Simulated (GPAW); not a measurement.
Here is a GPAW 26.7.0 calculation.

File run.py:

```python
from ase import Atoms
from ase.filters import FrechetCellFilter
from ase.io import write
from ase.optimize import BFGS
from ase.units import GPa
from gpaw import GPAW, PW, setup_paths

setup_paths.insert(0, '.')

atoms = Atoms(['W', 'Ru'],
              cell=[[2.7668085886, 0.0, 0.0],
                    [-1.3834042943, 2.3961265251, 0.0],
                    [0.0, 0.0, 4.46223994]],
              scaled_positions=[[0.6666666667, 0.3333333333, 0.0],
                                [0.0, 0.0, 0.5]],
              pbc=True)

calc = GPAW(mode=PW(600),
            xc='PBEsol',
            kpts={'size': (8, 8, 5), 'gamma': True},
            occupations={'name': 'fermi-dirac', 'width': 0.05},
            nbands=28,
            convergence={'density': 1e-05, 'forces': 0.0001},
            maxiter=150,
            txt='gpaw.txt')
atoms.calc = calc
opt = BFGS(FrechetCellFilter(atoms, scalar_pressure=30 * GPa), trajectory='relax.traj', logfile='-')
done = opt.run(fmax=0.02, steps=60)
calc.write('gs.gpw')
write('result.traj', atoms)
print('Converged:', done)
print('Cell:', atoms.cell.cellpar().round(4))
print('Volume:', round(atoms.get_volume(), 4))
print(atoms.get_scaled_positions().round(5))
```

Potentials or basis: PAW data sets generated in the run's folder for this functional, pw.

Run with:

```bash
$ gpaw-setup -f PBEsol Ru W
$ OMP_NUM_THREADS=1 python run.py
```

Task: What does it give for the space group after relaxing (to 0.05 Å)?

Result: P-6m2 (No. 187).

Task: Estimate the band gap on the k mesh.

Result: None (metal or under the smearing width).

Task: Predict the relaxed volume.

Result: 13.40 Å³/atom.

Final structure:
```xyz
2
Lattice="2.6822 0.0000 0.0000 -1.3411 2.3228 0.0000 0.0000 0.0000 4.3008" Properties=species:S:1:pos:R:3 pbc="T T T"
W     1.3411    0.7743    0.0000
Ru    0.0000    0.0000    2.1504
```

Caveat: the real-space grid changes only in steps as the cell moves. The run has no spin-orbit coupling, so splittings on W are missing.

Cost: the PBEsol cell relaxation behind this (2 atoms in its input) took 68 s of wall time on one thread of Arm Neoverse V1. The host was shared with other jobs, which can slow a run.
